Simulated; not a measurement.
# W: a line through an energy map

How does the energy of W (Fm-3m, No. 225; 2 atoms in the cell) vary with amplitude of mode 6 (218 cm⁻¹), at amplitude of mode 4 (104 cm⁻¹) = −0.162 Å?

Program: an electronic-structure code. Level of theory: DFT PBEsol, scalar-relativistic, plane waves, PAW. These are calculated values, not measurements.

8 further runs of the same task are left out: 8 set aside as unsound or not needed. Runs told in other sessions of the task aren't counted.

## 1. The structure to begin with

The structure is cubic, space group Fm-3m (No. 225). The conventional cell has a = 3.998 Å, b = 3.998 Å, c = 3.998 Å, α = 90.00°, β = 90.00°, γ = 90.00°. W (site symmetry m-3m) has 12 W at 2.83 Å in its first shell of neighbours.

Structure file:

```
CELL_PARAMETERS angstrom
0.00000 1.99913 1.99913
1.99913 0.00000 1.99913
1.99913 1.99913 0.00000
ATOMIC_POSITIONS crystal
W 0.00000 0.00000 0.00000
```

It is the result of an earlier relaxation at this level (volume 15.98 Å³/atom; gap on the mesh: none (metal)).

## 2. The scan

The energy is mapped over two normal modes frozen in (zone-centre modes of the cell shown, which folds in the wave vector (0, 1/2, 1/2) of the primitive cell).

The axes are (1) amplitude of mode 4 (104 cm⁻¹), largest displacement: 11 values from −0.202 Å; (2) amplitude of mode 6 (218 cm⁻¹), largest displacement: 11 values from −0.068 Å.

Nothing else is relaxed (the cell and all other modes fixed). Energies count from the relaxed high-symmetry cell. Points are written as (first, second).

The modes come from a phonon run on the reference cell, made beforehand.

Displacement patterns for an amplitude of 1 (Å):

```
atom     x1      y1     z1      x2     y2     z2
  W1  0.000   1.000  0.000   1.000  0.000  0.000
  W2  0.000  -1.000  0.000  -1.000  0.000  0.000
```

## 3. Grid point (−0.162 Å, −0.068 Å)

Contents of input.yaml:

```yaml
crystal:
  lattice:
    - [0.0, -1.9991269216, -1.9991269216]
    - [0.0, 1.9991269216, -1.9991269216]
    - [3.9982538432, 0.0, 0.0]
  atoms:
    - { symbol: W, position: [0.5404176439, 0.4595823561, 0.4829925756] }
    - { symbol: W, position: [-0.0404176439, 0.0404176439, 0.0170074244] }
basis:
  ecutwfc: 420
kpoints:
  mp_grid: { grid: [16, 16, 12] }
hamiltonian:
  xc: pbesol
  pseudopotentials: { kind: paw, paw: { folder: soft_1 } }
scf:
  occupations: { method: gaussian, width: 0.15 }
output:
  forces: true
  stress: true
  eigenvalues: true
```

The run is started by

```
dft run input.yaml --threads 2 --pin off --max-ram 4096MiB --backend cpu --events-out ev --progress --plain --runs-dir out
```

Standard output, cut to the lines that bear on the results:

```text
Warning: <dir> the record states the generating functional pbe (its physics header spells it `PBE`), which answers neither for hamiltonian.xc's functional nor for the pbesol family's — results may be inconsistent (PPs are generated against a specific XC)
Warning: RAYON_NUM_THREADS=2 ignored (pool sized by the plan → 2); use --threads N
[...]
Pseudopotentials: kind: paw
Pseudopotential: W, paw, valence charge 14, recommended cutoff 420 eV (normal), <dir>
Functional definition: PBEsol
[...]
Crystal: 2 atoms, lattice volume = 31.958 Å³
Basis set: ecut = 420 eV, 633 PW (Γ), exchange–correlation on 40×40×54 points (8 copies of the dense FFT grid, shifted against one another)
Bands: 18, of which v1, the nominal top of the filled ones, is band 14 counted from 1 (13 counted from 0)
Symmetry: 4 space group operations
Space group: C2/m (ITA 12), of the structure as read, at distance tolerance 3.2e-5 Å
k-points: 826 of 3072
[...]
SCF iter   1: F=—  HF=-20514.322825 eV  |F-HF|=—  |Δ(HF+E_count)|=         —  Δρ=6.15e-2  dr2=1.13e0  ethr=3.10e-3  ⟨swp⟩=4.9  Hψ=59217  notcnv=0
[...]
SCF iter   8: F=-20513.885916 eV  HF=-20513.885916 eV  |F-HF|=1.21e-9  |Δ(HF+E_count)|=   8.58e-8  Δρ=2.29e-6  dr2=1.86e-9  ethr=3.57e-10  ⟨swp⟩=5.2  Hψ=62994  notcnv=0
[...]
SCF converged after 8 iterations
Free energy (F): -20513.885916 eV
[...]
E sigma→0 (E₀):  -20513.875027 eV
Entropy (-TS):   -0.021778 eV (-10.889 meV/atom)
Fermi energy:    21.634286 eV
[...]
--- Forces (eV/Å), atoms counted from 1 ---
  atom   1  W      1.56432589     1.12265268     0.00000000
  atom   2  W     -1.56432589    -1.12265268     0.00000000
[...]
--- Stress (GPa, compression-positive) ---
        8.491868      -4.570306       0.000000
       -4.570306       4.500640       0.000000
        0.000000       0.000000      12.775199
  P = ⅓ Tr σ = 8.5892 GPa (85.892 kbar)
--- Band table (eV; the first three rows and the last of 826) ---
  k-point 0: bands = ["-51.9100", "-51.6945", "-16.8074", "-15.9995", "-15.9524", "-15.5543", "-15.4971", "-15.3130", "12.4746", "15.9135", "16.9421", "20.4973", "20.8818", "21.4351", "23.4667", "24.4670", "25.4488", "26.4139"]
[...]
```

Wall time 22 s (2 threads of Arm Neoverse N1, shared host); peak memory 0.61 GiB.

That is 301 meV from the zero.

## 4. Point (−0.162 Å, −0.054 Å)

Changes to input.yaml since step 3:

```diff
@@ -6,4 +6,4 @@
   atoms:
-    - { symbol: W, position: [0.5404176439, 0.4595823561, 0.4829925756] }
-    - { symbol: W, position: [-0.0404176439, 0.0404176439, 0.0170074244] }
+    - { symbol: W, position: [0.5404176439, 0.4595823561, 0.4863940605] }
+    - { symbol: W, position: [-0.0404176439, 0.0404176439, 0.0136059395] }
 basis:
```

The run is started by

```
dft run input.yaml --threads 2 --pin off --max-ram 4096MiB --backend cpu --events-out ev --progress --plain --runs-dir out
```

Standard output, cut to the lines that bear on the results:

```text
Warning: <dir> the record states the generating functional pbe (its physics header spells it `PBE`), which answers neither for hamiltonian.xc's functional nor for the pbesol family's — results may be inconsistent (PPs are generated against a specific XC)
Warning: RAYON_NUM_THREADS=2 ignored (pool sized by the plan → 2); use --threads N
[...]
[... 3 set-up lines as earlier in the session ...]
[...]
Crystal: 2 atoms, lattice volume = 31.958 Å³
Basis set: ecut = 420 eV, 633 PW (Γ), exchange–correlation on 40×40×54 points (8 copies of the dense FFT grid, shifted against one another)
Bands: 18, of which v1, the nominal top of the filled ones, is band 14 counted from 1 (13 counted from 0)
[... 2 set-up lines as earlier in the session ...]
k-points: 826 of 3072
[...]
SCF iter   1: F=—  HF=-20514.351897 eV  |F-HF|=—  |Δ(HF+E_count)|=         —  Δρ=6.10e-2  dr2=1.09e0  ethr=3.10e-3  ⟨swp⟩=4.9  Hψ=59246  notcnv=0
[...]
SCF iter   8: F=-20513.924533 eV  HF=-20513.924533 eV  |F-HF|=1.04e-9  |Δ(HF+E_count)|=   7.98e-8  Δρ=2.02e-6  dr2=1.57e-9  ethr=3.57e-10  ⟨swp⟩=5.2  Hψ=62702  notcnv=0
[...]
SCF converged after 8 iterations
Free energy (F): -20513.924533 eV
[...]
E sigma→0 (E₀):  -20513.913270 eV
Entropy (-TS):   -0.022526 eV (-11.263 meV/atom)
Fermi energy:    21.631947 eV
[...]
--- Forces (eV/Å), atoms counted from 1 ---
  atom   1  W      1.27349452     1.13800587     0.00000000
  atom   2  W     -1.27349452    -1.13800587     0.00000000
[...]
--- Stress (GPa, compression-positive) ---
        9.217129      -4.141390       0.000000
       -4.141390       2.465710       0.000000
        0.000000       0.000000      11.268539
  P = ⅓ Tr σ = 7.6505 GPa (76.505 kbar)
--- Band table (eV; the first three rows and the last of 826) ---
  k-point 0: bands = ["-51.9093", "-51.7009", "-16.7971", "-15.9961", "-15.9471", "-15.5597", "-15.4895", "-15.3340", "12.4704", "15.9219", "16.9751", "20.5275", "20.8955", "21.3923", "23.5591", "24.4997", "25.2832", "26.4275"]
[...]
```

Run time: 21 s. Hardware: 2 threads of Arm Neoverse N1, shared host; peak memory 0.62 GiB.

That is 262 meV from the zero.

## 5. Grid point (−0.162 Å, −0.027 Å)

Changes to input.yaml since step 4:

```diff
@@ -6,4 +6,4 @@
   atoms:
-    - { symbol: W, position: [0.5404176439, 0.4595823561, 0.4863940605] }
-    - { symbol: W, position: [-0.0404176439, 0.0404176439, 0.0136059395] }
+    - { symbol: W, position: [0.5404176439, 0.4595823561, 0.4931970302] }
+    - { symbol: W, position: [-0.0404176439, 0.0404176439, 0.0068029698] }
 basis:
```

The run is started by

```
dft run input.yaml --threads 2 --pin off --max-ram 4096MiB --backend cpu --events-out ev --progress --plain --runs-dir out
```

Standard output, cut to the lines that bear on the results:

```text
Warning: <dir> the record states the generating functional pbe (its physics header spells it `PBE`), which answers neither for hamiltonian.xc's functional nor for the pbesol family's — results may be inconsistent (PPs are generated against a specific XC)
Warning: RAYON_NUM_THREADS=2 ignored (pool sized by the plan → 2); use --threads N
[...]
[... 3 set-up lines as earlier in the session ...]
[...]
Crystal: 2 atoms, lattice volume = 31.958 Å³
Basis set: ecut = 420 eV, 633 PW (Γ), exchange–correlation on 40×40×54 points (8 copies of the dense FFT grid, shifted against one another)
Bands: 18, of which v1, the nominal top of the filled ones, is band 14 counted from 1 (13 counted from 0)
[... 2 set-up lines as earlier in the session ...]
k-points: 826 of 3072
[...]
SCF iter   1: F=—  HF=-20514.391991 eV  |F-HF|=—  |Δ(HF+E_count)|=         —  Δρ=6.04e-2  dr2=1.05e0  ethr=3.10e-3  ⟨swp⟩=4.9  Hψ=59213  notcnv=0
[...]
SCF iter   7: F=-20513.977263 eV  HF=-20513.977263 eV  |F-HF|=7.46e-9  |Δ(HF+E_count)|=   1.69e-7  Δρ=1.39e-5  dr2=1.49e-8  ethr=3.57e-10  ⟨swp⟩=5.5  Hψ=65432  notcnv=0
[...]
SCF converged after 7 iterations
Free energy (F): -20513.977263 eV
[...]
E sigma→0 (E₀):  -20513.965395 eV
Entropy (-TS):   -0.023736 eV (-11.868 meV/atom)
Fermi energy:    21.625125 eV
[...]
--- Forces (eV/Å), atoms counted from 1 ---
  atom   1  W      0.65721000     1.17394270     0.00000000
  atom   2  W     -0.65721000    -1.17394270     0.00000000
[...]
--- Stress (GPa, compression-positive) ---
       10.529898      -2.386884       0.000000
       -2.386884      -0.385891       0.000000
        0.000000       0.000000       9.001442
  P = ⅓ Tr σ = 6.3818 GPa (63.818 kbar)
--- Band table (eV; the first three rows and the last of 826) ---
  k-point 0: bands = ["-51.9086", "-51.7096", "-16.7842", "-15.9913", "-15.9401", "-15.5668", "-15.4746", "-15.3673", "12.4648", "15.9336", "17.0199", "20.5736", "20.9135", "21.3300", "23.7125", "24.5654", "25.0097", "26.4461"]
[...]
```

It took 20 s on 2 threads of Arm Neoverse N1, shared host; peak memory 0.62 GiB.

That is 209 meV from the zero.

## 6. The run at (−0.162 Å, −0.014 Å)

Changes to input.yaml since step 5:

```diff
@@ -6,4 +6,4 @@
   atoms:
-    - { symbol: W, position: [0.5404176439, 0.4595823561, 0.4931970302] }
-    - { symbol: W, position: [-0.0404176439, 0.0404176439, 0.0068029698] }
+    - { symbol: W, position: [0.5404176439, 0.4595823561, 0.4965985151] }
+    - { symbol: W, position: [-0.0404176439, 0.0404176439, 0.0034014849] }
 basis:
```

The run is started by

```
dft run input.yaml --threads 2 --pin off --max-ram 4096MiB --backend cpu --events-out ev --progress --plain --runs-dir out
```

Standard output, cut to the lines that bear on the results:

```text
Warning: <dir> the record states the generating functional pbe (its physics header spells it `PBE`), which answers neither for hamiltonian.xc's functional nor for the pbesol family's — results may be inconsistent (PPs are generated against a specific XC)
Warning: RAYON_NUM_THREADS=2 ignored (pool sized by the plan → 2); use --threads N
[...]
[... 3 set-up lines as earlier in the session ...]
[...]
Crystal: 2 atoms, lattice volume = 31.958 Å³
Basis set: ecut = 420 eV, 633 PW (Γ), exchange–correlation on 40×40×54 points (8 copies of the dense FFT grid, shifted against one another)
Bands: 18, of which v1, the nominal top of the filled ones, is band 14 counted from 1 (13 counted from 0)
[... 2 set-up lines as earlier in the session ...]
k-points: 826 of 3072
[...]
SCF iter   1: F=—  HF=-20514.402280 eV  |F-HF|=—  |Δ(HF+E_count)|=         —  Δρ=6.03e-2  dr2=1.04e0  ethr=3.10e-3  ⟨swp⟩=4.9  Hψ=59201  notcnv=0
[...]
SCF iter   7: F=-20513.990742 eV  HF=-20513.990742 eV  |F-HF|=8.58e-9  |Δ(HF+E_count)|=   6.95e-8  Δρ=1.89e-5  dr2=2.46e-8  ethr=3.57e-10  ⟨swp⟩=5.2  Hψ=63711  notcnv=0
[...]
SCF converged after 7 iterations
Free energy (F): -20513.990742 eV
[...]
E sigma→0 (E₀):  -20513.978711 eV
Entropy (-TS):   -0.024063 eV (-12.031 meV/atom)
Fermi energy:    21.622779 eV
[...]
--- Forces (eV/Å), atoms counted from 1 ---
  atom   1  W      0.33212231     1.18666126     0.00000000
  atom   2  W     -0.33212231    -1.18666126     0.00000000
[...]
--- Stress (GPa, compression-positive) ---
       10.883936      -1.219579       0.000000
       -1.219578      -1.095670       0.000000
        0.000000       0.000000       8.386650
  P = ⅓ Tr σ = 6.0583 GPa (60.583 kbar)
--- Band table (eV; the first three rows and the last of 826) ---
  k-point 0: bands = ["-51.9084", "-51.7117", "-16.7811", "-15.9900", "-15.9383", "-15.5686", "-15.4689", "-15.3776", "12.4633", "15.9365", "17.0312", "20.5865", "20.9180", "21.3132", "23.7593", "24.5966", "24.9181", "26.4509"]
[...]
```

Wall time 20 s (2 threads of Arm Neoverse N1, shared host); peak memory 0.61 GiB.

That is 196 meV from the zero.

## 7. The run at (−0.162 Å, 0.000 Å)

Changes to input.yaml since step 6:

```diff
@@ -6,4 +6,4 @@
   atoms:
-    - { symbol: W, position: [0.5404176439, 0.4595823561, 0.4965985151] }
-    - { symbol: W, position: [-0.0404176439, 0.0404176439, 0.0034014849] }
+    - { symbol: W, position: [0.5404176439, 0.4595823561, 0.5] }
+    - { symbol: W, position: [-0.0404176439, 0.0404176439, 0.0] }
 basis:
```

The run is started by

```
dft run input.yaml --threads 2 --pin off --max-ram 4096MiB --backend cpu --events-out ev --progress --plain --runs-dir out
```

Standard output, cut to the lines that bear on the results:

```text
Warning: <dir> the record states the generating functional pbe (its physics header spells it `PBE`), which answers neither for hamiltonian.xc's functional nor for the pbesol family's — results may be inconsistent (PPs are generated against a specific XC)
Warning: RAYON_NUM_THREADS=2 ignored (pool sized by the plan → 2); use --threads N
[...]
[... 3 set-up lines as earlier in the session ...]
[...]
Crystal: 2 atoms, lattice volume = 31.958 Å³
Basis set: ecut = 420 eV, 633 PW (Γ), exchange–correlation on 40×40×54 points (8 copies of the dense FFT grid, shifted against one another)
Bands: 18, of which v1, the nominal top of the filled ones, is band 14 counted from 1 (13 counted from 0)
Symmetry: 8 space group operations
Space group: Cmcm (ITA 63), of the structure as read, at distance tolerance 3.2e-5 Å
k-points: 511 of 3072
[...]
SCF iter   1: F=—  HF=-20514.405687 eV  |F-HF|=—  |Δ(HF+E_count)|=         —  Δρ=6.02e-2  dr2=1.04e0  ethr=3.10e-3  ⟨swp⟩=4.9  Hψ=36705  notcnv=0
[...]
SCF iter   7: F=-20513.995268 eV  HF=-20513.995268 eV  |F-HF|=4.73e-11  |Δ(HF+E_count)|=   3.27e-9  Δρ=1.52e-6  dr2=2.62e-10  ethr=5.19e-11  ⟨swp⟩=2.0  Hψ=27930  notcnv=0
[...]
SCF converged after 7 iterations
Free energy (F): -20513.995268 eV
[...]
E sigma→0 (E₀):  -20513.983183 eV
Entropy (-TS):   -0.024169 eV (-12.084 meV/atom)
Fermi energy:    21.621998 eV
[...]
--- Forces (eV/Å), atoms counted from 1 ---
  atom   1  W      0.00000000     1.19139732     0.00000000
  atom   2  W      0.00000000    -1.19139732     0.00000000
[...]
--- Stress (GPa, compression-positive) ---
       10.997818       0.000000       0.000000
        0.000000      -1.325461       0.000000
        0.000000       0.000000       8.177829
  P = ⅓ Tr σ = 5.9501 GPa (59.501 kbar)
--- Band table (eV; the first three rows and the last of 511) ---
  k-point 0: bands = ["-51.9084", "-51.7125", "-16.7801", "-15.9895", "-15.9377", "-15.5691", "-15.4667", "-15.3814", "12.4629", "15.9376", "17.0350", "20.5909", "20.9195", "21.3075", "23.7759", "24.6116", "24.8819", "26.4525"]
[...]
```

It took 14 s on 2 threads of Arm Neoverse N1, shared host; peak memory 0.48 GiB.

Energy on the map's scale: 191 meV.

## 8. The line in numbers

```
amplitude of mode 6 (218 cm⁻¹), largest displacement (Å)  step  energy (meV)  slope (meV per Å)  pressure (GPa)  largest force on an atom (eV/Å)
                                                  −0.068     3           301              −3129            8.59                             1.93
                                                  −0.054     4           262              −2547            7.65                             1.71
                                                  −0.041     –           231              −1942            6.91                             1.51
                                                  −0.027     5           209              −1314            6.38                             1.34
                                                  −0.014     6           196               −664            6.06                             1.23
                                                   0.000     7           191                  0            5.95                             1.19
                                                   0.014     –           196                664            6.06                             1.23
                                                   0.027     –           209               1314            6.38                             1.34
                                                   0.041     –           231               1942            6.91                             1.51
                                                   0.054     –           262               2547            7.65                             1.71
                                                   0.068     –           301               3129            8.59                             1.93
```

Energies count from the relaxed high-symmetry cell. Rows without a step come from runs not printed here or follow by symmetry. Slopes come from the forces (and the stress, where the cell changes), not from differences of energies.

What this shows: Of the points computed the energy is lowest at 0.000 Å, 191 meV from the zero. A fit to energies and slopes at the lowest point and its two neighbours puts the minimum at 0.0000 Å, with a curvature of about 49000 meV per Å². The highest point computed, at −0.068 Å, lies 109 meV above the lowest. This is one cut through a surface in two coordinates; the map's lowest point lies off it. A rigid map gives upper bounds: relaxing the other coordinates can only lower a point. The runs treat W without spin-orbit coupling.
